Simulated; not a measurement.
# C₂H₅Ga: a short trajectory

Aim: follow C₂H₅Ga for 50 steps at constant energy (300 K) and see how far bonds stretch and how energy moves between motion and potential.

Program: an electronic-structure code, Gaussian basis. Level of theory: BLYP/def2-SVP. These are calculated values, not measurements.

### 1 The geometry

The structure was relaxed beforehand with PBE0-D4 in a triple-zeta def2 set.

SMILES `C=[CH][GaH2]`, 8 atoms, charge 0, spin multiplicity 1.

Atoms are counted from 1 here; the program's logs count them from 0.

Bond lengths: C1–C2 1.334 Å, C1–H4 1.088 Å, C1–H5 1.089 Å, C2–Ga3 1.950 Å, C2–H6 1.089 Å, Ga3–H7 1.572 Å, Ga3–H8 1.569 Å. Angles: C2–C1–H4 121.7°, C2–C1–H5 122.7°, H4–C1–H5 115.6°, C1–C2–Ga3 120.5°, C1–C2–H6 117.7°, Ga3–C2–H6 121.8°, C2–Ga3–H7 116.7°, C2–Ga3–H8 122.0°, H7–Ga3–H8 121.3°.

### 2 Dynamics

The input, in.yaml:

```yaml
crystal:
  periodic: [false, false, false]
  atoms:
    - {symbol: C, position_ang: [-0.547278, 1.051877, -0.727256]}
    - {symbol: C, position_ang: [-0.430953, 0.357416, 0.405617]}
    - {symbol: Ga, position_ang: [0.744898, -1.195277, 0.498988]}
    - {symbol: H, position_ang: [0.002903, 0.778760, -1.624968]}
    - {symbol: H, position_ang: [-1.193124, 1.923430, -0.818210]}
    - {symbol: H, position_ang: [-1.012234, 0.689191, 1.264354]}
    - {symbol: H, position_ang: [1.528502, -1.568262, -0.811694]}
    - {symbol: H, position_ang: [0.907287, -2.037115, 1.813149]}
basis:
  gaussian: {orbitals: def2-SVP}
hamiltonian: {xc: {name: BLYP}}
md: {timestep: 0.5 fs, n_steps: 50, ensemble: nve, temperature: 300, initial_velocities: maxwell_boltzmann, seed: 996}
```

Command:

```bash
$ dft run in.yaml --threads 4 --pin off --events-out ev --progress --plain --max-ram 10444MiB
```

Standard output:

```text
Functional definition: BLYP
  name "BLYP"
  cite "Becke, Phys. Rev. A 38, 3098 (1988) doi:10.1103/PhysRevA.38.3098"
  cite "Lee, Yang & Parr, Phys. Rev. B 37, 785 (1988) doi:10.1103/PhysRevB.37.785"
  parameter beta = 0.0042
  parameter a = 0.04918
  parameter b = 0.132
  parameter c = 0.2533
  parameter d = 0.349
  exchange = b88_x(beta = beta)
  correlation = lyp_c(a = a, b = b, c = c, d = d)
961 factors; their error is unknown
mean field evaluation 1: about -54515.2516 eV, gradient 6.2e1 eV
mean field evaluation 2: about -54472.0797 eV, gradient 1.2e2 eV
mean field evaluation 4: about -54523.9498 eV, gradient 1.4e1 eV
mean field evaluation 8: about -54524.4476 eV, gradient 2.5e-1 eV
mean field evaluation 16: about -54524.4044 eV, gradient 8.1e-5 eV
mean field -54524.40444191 eV, -2003.7349052714 hartree, gradient 1.4e-5 eV, S^2 0.000000; 0 other end points of the search recorded, 0 dependent functions left out
the calculation of the forces begins
reference -54524.40475098 eV, -2003.7349166297 hartree; 24, 24 occupied and 61, 61 virtual orbitals, 961 factors
md step     0: t =     0.00 fs  T =   300.0 K  F+E_penalty+E_count = -54524.40444191 eV  E_kin = 0.232668 eV  conserved = -54524.17177391 eV  (26 SCF iters)
these checks for a lower state are left out or cut short: starts, cluster_reference, orbital_swaps, neighbouring_geometries, increment
961 factors; their error is unknown
mean field -54524.40156220 eV, -2003.7347994441 hartree, gradient 7.4e-6 eV, S^2 0.000000; 0 other end points of the search recorded, 0 dependent functions left out
the calculation of the forces begins
reference -54524.40187099 eV, -2003.7348107919 hartree; 24, 24 occupied and 61, 61 virtual orbitals, 961 factors
md step     1: t =     0.50 fs  T =   296.4 K  F+E_penalty+E_count = -54524.40156220 eV  E_kin = 0.229853 eV  conserved = -54524.17170941 eV  (31 SCF iters)
these checks for a lower state are left out or cut short: starts, cluster_reference, orbital_swaps, neighbouring_geometries, increment
961 factors; their error is unknown
mean field evaluation 32: about -54524.3891 eV, gradient 7.3e-6 eV
mean field -54524.38910232 eV, -2003.7343415518 hartree, gradient 7.3e-6 eV, S^2 0.000000; 0 other end points of the search recorded, 0 dependent functions left out
the calculation of the forces begins
reference -54524.38941089 eV, -2003.7343528918 hartree; 24, 24 occupied and 61, 61 virtual orbitals, 961 factors
md step     2: t =     1.00 fs  T =   280.6 K  F+E_penalty+E_count = -54524.38910232 eV  E_kin = 0.217653 eV  conserved = -54524.17144906 eV  (31 SCF iters)
[... from here on, the SCF cycles and remarks between the steps are left out ...]
md step     3: t =     1.50 fs  T =   257.6 K  F+E_penalty+E_count = -54524.37090393 eV  E_kin = 0.199789 eV  conserved = -54524.17111529 eV  (31 SCF iters)
md step     4: t =     2.00 fs  T =   233.6 K  F+E_penalty+E_count = -54524.35202730 eV  E_kin = 0.181197 eV  conserved = -54524.17083080 eV  (31 SCF iters)
md step     5: t =     2.50 fs  T =   214.3 K  F+E_penalty+E_count = -54524.33686570 eV  E_kin = 0.166197 eV  conserved = -54524.17066829 eV  (30 SCF iters)
md step     6: t =     3.00 fs  T =   202.9 K  F+E_penalty+E_count = -54524.32798664 eV  E_kin = 0.157350 eV  conserved = -54524.17063680 eV  (31 SCF iters)
md step     7: t =     3.50 fs  T =   200.1 K  F+E_penalty+E_count = -54524.32592541 eV  E_kin = 0.155221 eV  conserved = -54524.17070425 eV  (31 SCF iters)
md step     8: t =     4.00 fs  T =   204.7 K  F+E_penalty+E_count = -54524.32962538 eV  E_kin = 0.158794 eV  conserved = -54524.17083112 eV  (31 SCF iters)
md step     9: t =     4.50 fs  T =   214.1 K  F+E_penalty+E_count = -54524.33703497 eV  E_kin = 0.166044 eV  conserved = -54524.17099122 eV  (31 SCF iters)
md step    10: t =     5.00 fs  T =   224.8 K  F+E_penalty+E_count = -54524.34554748 eV  E_kin = 0.174376 eV  conserved = -54524.17117108 eV  (31 SCF iters)
md step    11: t =     5.50 fs  T =   233.3 K  F+E_penalty+E_count = -54524.35228252 eV  E_kin = 0.180930 eV  conserved = -54524.17135235 eV  (31 SCF iters)
md step    12: t =     6.00 fs  T =   235.9 K  F+E_penalty+E_count = -54524.35443141 eV  E_kin = 0.182933 eV  conserved = -54524.17149819 eV  (30 SCF iters)
md step    13: t =     6.50 fs  T =   229.9 K  F+E_penalty+E_count = -54524.34987190 eV  E_kin = 0.178322 eV  conserved = -54524.17155005 eV  (31 SCF iters)
md step    14: t =     7.00 fs  T =   214.8 K  F+E_penalty+E_count = -54524.33805915 eV  E_kin = 0.166609 eV  conserved = -54524.17145044 eV  (31 SCF iters)
md step    15: t =     7.50 fs  T =   193.0 K  F+E_penalty+E_count = -54524.32084150 eV  E_kin = 0.149655 eV  conserved = -54524.17118647 eV  (31 SCF iters)
md step    16: t =     8.00 fs  T =   169.8 K  F+E_penalty+E_count = -54524.30255284 eV  E_kin = 0.131722 eV  conserved = -54524.17083076 eV  (29 SCF iters)
md step    17: t =     8.50 fs  T =   152.5 K  F+E_penalty+E_count = -54524.28880940 eV  E_kin = 0.118269 eV  conserved = -54524.17054000 eV  (31 SCF iters)
md step    18: t =     9.00 fs  T =   146.5 K  F+E_penalty+E_count = -54524.28412392 eV  E_kin = 0.113651 eV  conserved = -54524.17047279 eV  (31 SCF iters)
md step    19: t =     9.50 fs  T =   153.2 K  F+E_penalty+E_count = -54524.28952035 eV  E_kin = 0.118834 eV  conserved = -54524.17068666 eV  (31 SCF iters)
md step    20: t =    10.00 fs  T =   168.4 K  F+E_penalty+E_count = -54524.30172152 eV  E_kin = 0.130639 eV  conserved = -54524.17108245 eV  (31 SCF iters)
md step    21: t =    10.50 fs  T =   184.6 K  F+E_penalty+E_count = -54524.31464961 eV  E_kin = 0.143186 eV  conserved = -54524.17146359 eV  (32 SCF iters)
md step    22: t =    11.00 fs  T =   194.3 K  F+E_penalty+E_count = -54524.32237473 eV  E_kin = 0.150717 eV  conserved = -54524.17165742 eV  (31 SCF iters)
md step    23: t =    11.50 fs  T =   193.6 K  F+E_penalty+E_count = -54524.32175339 eV  E_kin = 0.150152 eV  conserved = -54524.17160146 eV  (31 SCF iters)
md step    24: t =    12.00 fs  T =   183.2 K  F+E_penalty+E_count = -54524.31343629 eV  E_kin = 0.142082 eV  conserved = -54524.17135407 eV  (31 SCF iters)
md step    25: t =    12.50 fs  T =   167.6 K  F+E_penalty+E_count = -54524.30105013 eV  E_kin = 0.130008 eV  conserved = -54524.17104180 eV  (30 SCF iters)
md step    26: t =    13.00 fs  T =   152.8 K  F+E_penalty+E_count = -54524.28930691 eV  E_kin = 0.118519 eV  conserved = -54524.17078801 eV  (31 SCF iters)
md step    27: t =    13.50 fs  T =   143.7 K  F+E_penalty+E_count = -54524.28211364 eV  E_kin = 0.111453 eV  conserved = -54524.17066074 eV  (31 SCF iters)
md step    28: t =    14.00 fs  T =   142.9 K  F+E_penalty+E_count = -54524.28148182 eV  E_kin = 0.110820 eV  conserved = -54524.17066145 eV  (31 SCF iters)
md step    29: t =    14.50 fs  T =   150.4 K  F+E_penalty+E_count = -54524.28743190 eV  E_kin = 0.116680 eV  conserved = -54524.17075184 eV  (31 SCF iters)
md step    30: t =    15.00 fs  T =   164.6 K  F+E_penalty+E_count = -54524.29853443 eV  E_kin = 0.127646 eV  conserved = -54524.17088854 eV  (31 SCF iters)
md step    31: t =    15.50 fs  T =   182.5 K  F+E_penalty+E_count = -54524.31256181 eV  E_kin = 0.141515 eV  conserved = -54524.17104708 eV  (31 SCF iters)
md step    32: t =    16.00 fs  T =   200.7 K  F+E_penalty+E_count = -54524.32690977 eV  E_kin = 0.155692 eV  conserved = -54524.17121824 eV  (30 SCF iters)
md step    33: t =    16.50 fs  T =   215.9 K  F+E_penalty+E_count = -54524.33880127 eV  E_kin = 0.167411 eV  conserved = -54524.17139070 eV  (31 SCF iters)
md step    34: t =    17.00 fs  T =   224.3 K  F+E_penalty+E_count = -54524.34551330 eV  E_kin = 0.173976 eV  conserved = -54524.17153744 eV  (30 SCF iters)
md step    35: t =    17.50 fs  T =   223.4 K  F+E_penalty+E_count = -54524.34486246 eV  E_kin = 0.173257 eV  conserved = -54524.17160503 eV  (29 SCF iters)
md step    36: t =    18.00 fs  T =   212.1 K  F+E_penalty+E_count = -54524.33602442 eV  E_kin = 0.164491 eV  conserved = -54524.17153306 eV  (30 SCF iters)
md step    37: t =    18.50 fs  T =   192.3 K  F+E_penalty+E_count = -54524.32039983 eV  E_kin = 0.149105 eV  conserved = -54524.17129530 eV  (31 SCF iters)
md step    38: t =    19.00 fs  T =   168.9 K  F+E_penalty+E_count = -54524.30191596 eV  E_kin = 0.130972 eV  conserved = -54524.17094417 eV  (31 SCF iters)
md step    39: t =    19.50 fs  T =   148.9 K  F+E_penalty+E_count = -54524.28612504 eV  E_kin = 0.115503 eV  conserved = -54524.17062197 eV  (30 SCF iters)
md step    40: t =    20.00 fs  T =   138.6 K  F+E_penalty+E_count = -54524.27802132 eV  E_kin = 0.107526 eV  conserved = -54524.17049538 eV  (31 SCF iters)
md step    41: t =    20.50 fs  T =   140.4 K  F+E_penalty+E_count = -54524.27955422 eV  E_kin = 0.108908 eV  conserved = -54524.17064581 eV  (30 SCF iters)
md step    42: t =    21.00 fs  T =   151.4 K  F+E_penalty+E_count = -54524.28844551 eV  E_kin = 0.117446 eV  conserved = -54524.17099990 eV  (30 SCF iters)
md step    43: t =    21.50 fs  T =   164.9 K  F+E_penalty+E_count = -54524.29929519 eV  E_kin = 0.127924 eV  conserved = -54524.17137077 eV  (31 SCF iters)
md step    44: t =    22.00 fs  T =   173.8 K  F+E_penalty+E_count = -54524.30637394 eV  E_kin = 0.134798 eV  conserved = -54524.17157642 eV  (30 SCF iters)
md step    45: t =    22.50 fs  T =   173.8 K  F+E_penalty+E_count = -54524.30637159 eV  E_kin = 0.134830 eV  conserved = -54524.17154183 eV  (31 SCF iters)
md step    46: t =    23.00 fs  T =   165.4 K  F+E_penalty+E_count = -54524.29959422 eV  E_kin = 0.128277 eV  conserved = -54524.17131771 eV  (31 SCF iters)
md step    47: t =    23.50 fs  T =   152.5 K  F+E_penalty+E_count = -54524.28926603 eV  E_kin = 0.118236 eV  conserved = -54524.17103012 eV  (31 SCF iters)
md step    48: t =    24.00 fs  T =   140.4 K  F+E_penalty+E_count = -54524.27966347 eV  E_kin = 0.108860 eV  conserved = -54524.17080302 eV  (31 SCF iters)
md step    49: t =    24.50 fs  T =   133.5 K  F+E_penalty+E_count = -54524.27423167 eV  E_kin = 0.103531 eV  conserved = -54524.17070079 eV  (30 SCF iters)
these checks for a lower state are left out or cut short: starts, cluster_reference, orbital_swaps, neighbouring_geometries, increment
961 factors; their error is unknown
mean field -54524.27455482 eV, -2003.7301320090 hartree, gradient 1.0e-5 eV, S^2 0.000000; 0 other end points of the search recorded, 0 dependent functions left out
the calculation of the forces begins
reference -54524.27486939 eV, -2003.7301435692 hartree; 24, 24 occupied and 61, 61 virtual orbitals, 961 factors
961 factors; their error is unknown
mean field evaluation 416: about -54524.0197 eV, gradient 1.1e1 eV
mean field -54524.27455482 eV, -2003.7301320090 hartree, gradient 1.3e-5 eV, S^2 0.000000; 1 other end points of the search recorded, 0 dependent functions left out
the calculation of the forces begins
reference -54524.27486939 eV, -2003.7301435692 hartree; 24, 24 occupied and 61, 61 virtual orbitals, 961 factors
md step    50: t =    25.00 fs  T =   133.9 K  F+E_penalty+E_count = -54524.27455482 eV  E_kin = 0.103836 eV  conserved = -54524.17071885 eV  (29 SCF iters)
Total energy: -54524.27486939 eV, -2003.7301435692 hartree
Atom 0 at    -0.601726     1.157681    -0.723008 Å, force     0.960337    -0.716348    -1.003880 eV/Å
Atom 1 at    -0.444439     0.365638     0.344817 Å, force    -0.871489    -0.718498     1.754915 eV/Å
Atom 2 at     0.759118    -1.214037     0.503680 Å, force     0.005143    -0.044935    -0.139644 eV/Å
Atom 3 at    -0.028722     0.895078    -1.647857 Å, force    -0.198779     0.400624     0.259529 eV/Å
Atom 4 at    -1.232710     2.028695    -0.788551 Å, force    -0.661351     0.680976     0.047731 eV/Å
Atom 5 at    -1.097554     0.502498     1.295817 Å, force     0.873486     0.233240    -1.178864 eV/Å
Atom 6 at     1.525604    -1.988211    -0.687335 Å, force    -0.194958     0.295705     0.189523 eV/Å
Atom 7 at     0.892629    -1.713119     1.999861 Å, force     0.087612    -0.130764     0.070691 eV/Å
Dipole moment:    -0.098811     0.148989    -0.091949 e Å
```

It took 30 s on 4 threads of Arm Neoverse V2, shared host.

### 3 Frames and traces

Every 4 steps, with energies from the start:

```csv
time (fs),T (K),potential (meV),conserved (meV),C2–H6 (Å)
0.0,300,0.0,0.00,1.089
2.0,234,52.4,0.94,1.146
4.0,205,74.8,0.94,1.161
6.0,236,50.0,0.28,1.119
8.0,170,101.9,0.94,1.063
10.0,168,102.7,0.69,1.065
12.0,183,91.0,0.42,1.122
14.0,143,123.0,1.11,1.165
16.0,201,77.5,0.56,1.151
18.0,212,68.4,0.24,1.092
20.0,139,126.4,1.28,1.054
22.0,174,98.1,0.20,1.086
24.0,140,124.8,0.97,1.145
```

Positions (Å) and forces (eV/Å) at 25.0 fs:

```xyz
8

C    -0.602    1.158   -0.723    0.960   -0.716   -1.004
C    -0.444    0.366    0.345   -0.871   -0.718    1.755
Ga    0.759   -1.214    0.504    0.005   -0.045   -0.140
H    -0.029    0.895   -1.648   -0.199    0.401    0.260
H    -1.233    2.029   -0.789   -0.661    0.681    0.048
H    -1.098    0.502    1.296    0.873    0.233   -1.179
H     1.526   -1.988   -0.687   -0.195    0.296    0.190
H     0.893   -1.713    2.000    0.088   -0.131    0.071
```

### 4 What came out

| quantity | value |
| --- | --- |
| length | 50 steps of 0.5 fs |
| temperature, first and last frame | 300, 134 K |
| temperature, second half | mean 168 K, from 133 to 224 K |
| swing of the potential | 130 meV |
| largest change of the conserved energy | 1.30 meV |
| range of C2–H6 | 1.054 to 1.168 Å |

**Reading.** The temperature starts at 300 K and ranges from 133 to 300 K; in so small a system it swings widely. The conserved energy moves by 1.30 meV, 1.0 % of the potential's swing, so the step is short enough for this stretch. C2–H6 swings as far as any bond, by 0.11 Å; no bond breaks. A run of 25 fs gives no averages.
